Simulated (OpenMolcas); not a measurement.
# Co³⁺ among point charges: CASSCF levels and susceptibility, part 2 of 2

Aim: the splitting of the states of Co³⁺ in the field of 6 point charges, its lowest levels with spin-orbit coupling and its magnetic susceptibility.

OpenMolcas 26.06; ANO-RCC-VTZP, DKH2, active space 6 electrons in 5 orbitals (3d), orbitals: per spin and parity. Surroundings: 6 point charges of -2.2 e arranged as a trigonal prism (D3h), 1.97 Å from the ion, with a polar angle of 38.8° against the regular 49.1°. The active orbitals were held to one l. The steps go on from the part before.

**6. RASSI: spin-orbit coupling between the states**

a.inp reads:

```
&RASSI
NrOfJobIphs=3 5 45 50
1 2 3 4 5
1 2 3 4 5 6 7 8 9 10 11 12 13 14 15 16 17 18 19 20 21 22 23 24 25 26 27
28 29 30 31 32 33 34 35 36 37 38 39 40 41 42 43 44 45
1 2 3 4 5 6 7 8 9 10 11 12 13 14 15 16 17 18 19 20 21 22 23 24 25 26 27
28 29 30 31 32 33 34 35 36 37 38 39 40 41 42 43 44 45 46 47 48 49 50
IphNames
JOB001
JOB002
JOB003
EJob
SpinOrbit
DIPRint=1.0
SOCoupling=1000.0
Subsets=2
Property=9
'ANGMOM' 1 'ANGMOM' 2 'ANGMOM' 3 'MLTPL  1' 1 'MLTPL  1' 2 'MLTPL  1' 3
'AMFI' 1 'AMFI' 2 'AMFI' 3
SOProperty=3
'ANGMOM' 1 'ANGMOM' 2 'ANGMOM' 3
```

Standard output:

```text
SPIN-FREE ENERGIES:
  (Shifted by EMIN (a.u.) =      -1400.5313484576)

 SF State       Relative EMIN(au)   Rel lowest level(eV)    D:o, cm**(-1)      L_eff

     1             0.0000000000        0.0000000000              0.0000         2.0
     2             0.0000000051        0.0000001384              0.0011         2.0
     3             0.0625938606        1.7032657169          13737.7645         2.0
     4             0.0625938931        1.7032666030          13737.7716         2.0
     5             0.0714955773        1.9454937698          15691.4655         2.0
     6             0.1245423622        3.3889703224          27333.8890         4.2
     7             0.1245423659        3.3889704233          27333.8899         4.2
     8             0.1269584667        3.4547158756          27864.1627         4.5
     9             0.1279612667        3.4820034523          28084.2518         4.7
    10             0.1279612667        3.4820034523          28084.2518         4.7
    11             0.1282446069        3.4897135330          28146.4378         4.7
    12             0.1282446116        3.4897136594          28146.4388         4.7
    13             0.1336430016        3.6366113366          29331.2485         4.7
    14             0.1336430016        3.6366113366          29331.2485         4.7
    15             0.1495893976        4.0705348754          32831.0779         3.2
    16             0.1495893995        4.0705349290          32831.0783         3.2
    17             0.1526739159        4.1544688944          33508.0514         1.1
    18             0.1546317100        4.2077431858          33937.7375         3.0
    19             0.1546317121        4.2077432431          33937.7380         3.0
    20             0.1582387705        4.3058963037          34729.3958         3.3
    21             0.1582387705        4.3058963037          34729.3958         3.3
    22             0.1669878465        4.5439707890          36649.5960         3.5
    23             0.1671184508        4.5475247123          36678.2604         2.8
    24             0.1671184592        4.5475249416          36678.2622         2.8
    51             0.1690659131        4.6005178636          37105.6790         5.8
    52             0.1728182704        4.7026247059          37929.2262         5.8
    53             0.1728182721        4.7026247520          37929.2266         5.8
    25             0.1762318128        4.7955119279          38678.4122         5.0
    26             0.1762318128        4.7955119279          38678.4122         5.0
    54             0.1825197432        4.9666152292          40058.4534         5.8
    55             0.1825197468        4.9666153267          40058.4541         5.8
    28             0.1849060902        5.0315510387          40582.1960         4.1
    27             0.1849060902        5.0315510387          40582.1960         4.1
    29             0.1874171324        5.0998799792          41133.3060         3.5
    56             0.1913453046        5.2067709889          41995.4402         5.3
    57             0.1913453046        5.2067709889          41995.4402         5.3
    30             0.1926096408        5.2411753296          42272.9299         3.1
    31             0.1926096529        5.2411756593          42272.9326         3.1
    58             0.1971339253        5.3642873834          43265.8956         4.7
    59             0.1971339253        5.3642873834          43265.8956         4.7
Eigenvalues of complex Hamiltonian:
   -----------------------------------
  (Shifted by EMIN (a.u.) =      -1400.5313484576)

 SO State       Relative EMIN(au)   Rel lowest level(eV)    D:o, cm**(-1)     J-value

     1            -0.0029458530        0.0000000000              0.0000         1.6
     2            -0.0029458530        0.0000000000              0.0000         1.6
     3            -0.0015667355        0.0375277001            302.6813         2.2
     4            -0.0015667355        0.0375277001            302.6813         2.2
     5            -0.0002079911        0.0745010176            600.8912         2.4
     6            -0.0002079860        0.0745011558            600.8923         2.4
     7             0.0011313078        0.1109451971            894.8334         2.2
     8             0.0011313077        0.1109451955            894.8333         2.2
     9             0.0024513618        0.1468656977           1184.5517         1.6
    10             0.0024528637        0.1469065647           1184.8814         1.6
    11             0.0609535520        1.7387913906          14024.2984         2.2
    12             0.0609535520        1.7387913906          14024.2984         2.2
    13             0.0613535400        1.7496756184          14112.0856         2.9
    14             0.0613535400        1.7496756185          14112.0856         2.9
    15             0.0617655993        1.7608883239          14202.5221         3.3
    16             0.0617656272        1.7608890831          14202.5283         3.3
    17             0.0620073282        1.7674661009          14255.5755         3.4
    18             0.0631978044        1.7998606099          14516.8548         2.7
    19             0.0635852196        1.8104027148          14601.8826         2.4
    20             0.0635852225        1.8104027944          14601.8833         2.4
    21             0.0716075777        2.0287021997          16362.5867         2.1
    22             0.0716075777        2.0287021997          16362.5867         2.1
    23             0.0721156159        2.0425266219          16474.0882         2.1
    24             0.0721156175        2.0425266664          16474.0886         2.1
    25             0.0722686934        2.0466920743          16507.6849         2.1
    26             0.1233435379        3.4365093955          27717.3175         4.3
    27             0.1233435381        3.4365094007          27717.3176         4.3
    28             0.1242006236        3.4598318859          27905.4261         4.7
    29             0.1242006270        3.4598319772          27905.4268         4.7
    30             0.1242282278        3.4605830335          27911.4845         4.6
    31             0.1249409332        3.4799767354          28067.9053         3.7
    32             0.1249409332        3.4799767354          28067.9053         3.7
    33             0.1252296169        3.4878322198          28131.2640         4.2
    34             0.1255756905        3.4972493622          28207.2184         4.3
    35             0.1255756905        3.4972493622          28207.2184         4.3
    36             0.1267524956        3.5292718603          28465.4973         4.3
    37             0.1267524959        3.5292718682          28465.4973         4.3
    38             0.1268942287        3.5331286132          28496.6041         4.3
    39             0.1276333585        3.5532413604          28658.8243         3.9
    40             0.1276333585        3.5532413604          28658.8243         3.9
    41             0.1280908864        3.5656913280          28759.2401         4.4
Weights of the five most important spin-orbit-free states for each spin-orbit state.

 SO State  Total energy (au)           Spin-free states, spin, and weights
 -------------------------------------------------------------------------------------------------------
    1        -0.002946       1 2.0  0.4994    2 2.0  0.4994   21 1.0  0.0006   20 1.0  0.0006   10 1.0  0.0000
    2        -0.002946       1 2.0  0.4994    2 2.0  0.4994   20 1.0  0.0006   21 1.0  0.0006   10 1.0  0.0000
    3        -0.001567       1 2.0  0.4992    2 2.0  0.4992   20 1.0  0.0005    3 2.0  0.0003    4 2.0  0.0003
    4        -0.001567       1 2.0  0.4992    2 2.0  0.4992   21 1.0  0.0005    3 2.0  0.0003    4 2.0  0.0003
    5        -0.000208       1 2.0  0.9982   19 1.0  0.0005    3 2.0  0.0004    4 2.0  0.0004   21 1.0  0.0001
    6        -0.000208       2 2.0  0.9982   18 1.0  0.0005    3 2.0  0.0004    4 2.0  0.0004   20 1.0  0.0001
    7         0.001131       2 2.0  0.4990    1 2.0  0.4990    4 2.0  0.0008   15 1.0  0.0004    6 1.0  0.0002
    8         0.001131       2 2.0  0.4990    1 2.0  0.4990    3 2.0  0.0008   16 1.0  0.0004    7 1.0  0.0002
    9         0.002451       2 2.0  0.4989    1 2.0  0.4989   16 1.0  0.0004   15 1.0  0.0004    3 2.0  0.0003
   10         0.002453       2 2.0  0.4989    1 2.0  0.4989   16 1.0  0.0004   15 1.0  0.0004    3 2.0  0.0003
   11         0.060954       3 2.0  0.4988    4 2.0  0.4988   19 1.0  0.0004   18 1.0  0.0004    2 2.0  0.0003
   12         0.060954       3 2.0  0.4988    4 2.0  0.4988   19 1.0  0.0004   18 1.0  0.0004    2 2.0  0.0003
```

Time for these steps: 27 s (1 thread of Arm Neoverse V1, shared host).

States without spin-orbit coupling:

```csv
state,degeneracy,E (cm-1),free-ion L (%)
5E,2,0,D (100)
5E,2,13738,D (100)
5A1,1,15691,D (100)
3E,2,27334,H (58)
3A2,1,27864,H (73)
triplet,2,28084,H (69)
3E,2,28146,H (72)
3E,2,29331,H (63)
3E,2,32831,P (24)
3A2,1,33508,P (96)
3E,2,33938,F (68)
triplet,2,34729,F (88)
3A1,1,36650,G (72)
3E,2,36678,P (45)
1A1,1,37106,I (91)
1E,2,37929,I (91)
3E,2,38678,H (100)
1E,2,40058,I (89)
3E,2,40582,G (63)
3A2,1,41133,F (75)
singlet,2,41995,I (61)
3E,2,42273,F (49)
1E,2,43266,G (70)
1A1,1,43312,D (49)
```

With spin-orbit coupling:

| E (cm-1) | Degeneracy | Label | 2S+1 | g |
| --- | --- | --- | --- | --- |
| 0.0 | 2 | E | 5 | 0.00 0.00 12.01 |
| 302.7 | 2 |  | 5 | 0.00 0.00 8.00 |
| 600.9 | 2 | E | 5 | 0.00 0.00 4.00 |
| 894.8 | 2 | E | 5 |  |
| 1185 | 1 | A1 | 5 |  |
| 1185 | 1 | A2 | 5 |  |
| 14024 | 2 |  | 5 | 0.00 0.00 10.00 |
| 14112 | 2 | E | 5 | 0.00 0.00 6.07 |
| 14203 | 2 | E | 5 | 0.00 0.00 2.40 |
| 14256 | 1 | A1 | 5 |  |
| 14517 | 1 | A2 | 5 |  |
| 14602 | 2 | E | 5 | 0.00 0.00 5.61 |
| 16363 | 2 | E | 5 | 0.00 0.00 7.94 |
| 16474 | 2 | E | 5 | 0.00 0.00 3.99 |
| 16508 | 1 | A1 | 5 |  |
| 27717 | 2 | E | 3 | 0.00 0.00 5.98 |
| 27905 | 2 | E | 3 | 0.00 0.00 2.11 |
| 27911 | 1 | A1 | 3 |  |
| 28068 | 2 | E | 3 | 0.00 0.00 9.99 |
| 28131 | 1 | A2 | 3 |  |
| 28207 | 2 |  | 3 | 0.00 0.00 8.00 |
| 28465 | 2 | E | 3 | 0.00 0.00 3.87 |
| 28497 | 1 | A1 | 3 |  |
| 28659 | 2 |  | 3 | 0.00 0.00 6.00 |

The table of states holds 24 of 58 computed; the rest, higher up, is left out. Labels of spin-orbit levels are those of the rotation subgroup (D3 for D3h). Principal g values are given for doublets only; a zero marks a field direction without first-order Zeeman splitting.

Powder χT (cm³ K/mol): 4.52 at 2 K, 4.53 at 5 K, 4.55 at 10 K, 4.60 at 20 K, 4.74 at 50 K, 4.94 at 100 K, 5.05 at 150 K, 5.09 at 200 K, 5.08 at 250 K, 5.04 at 300 K.

**7. Summary of results**

This closing draws on all 2 parts.

| quantity | value |
| --- | --- |
| method | CASSCF |
| spin-free ground state | 5E, 2-fold in its orbital part |
| first state of the same spin within the active space | 5E at 13700 cm⁻¹ |
| lowest level | 2-fold E, g = 0.00, 0.00, 12.01 |
| next level | 302.7 cm⁻¹ |
| χT at 300 K | 5.04 cm³ K/mol |
| effective moment at 300 K | 6.35 μB |

The spin-free ground state (5E) comes to 100 % from free-ion D terms and keeps the highest spin of the shell. χT at 300 K is 5.04, against 3.01 cm³ K/mol for the spin alone, so orbital moment adds to it. An active space of the d shell alone favours high spin; real ions in strong fields can be low spin. The field of point charges can differ much from that of real complexes. With metal d orbitals alone active, the gaps between spin states are rough; where two lie within a few thousand cm-1, their order is open. Point charges carry no covalency, so the field is a model and not that of real ligands.
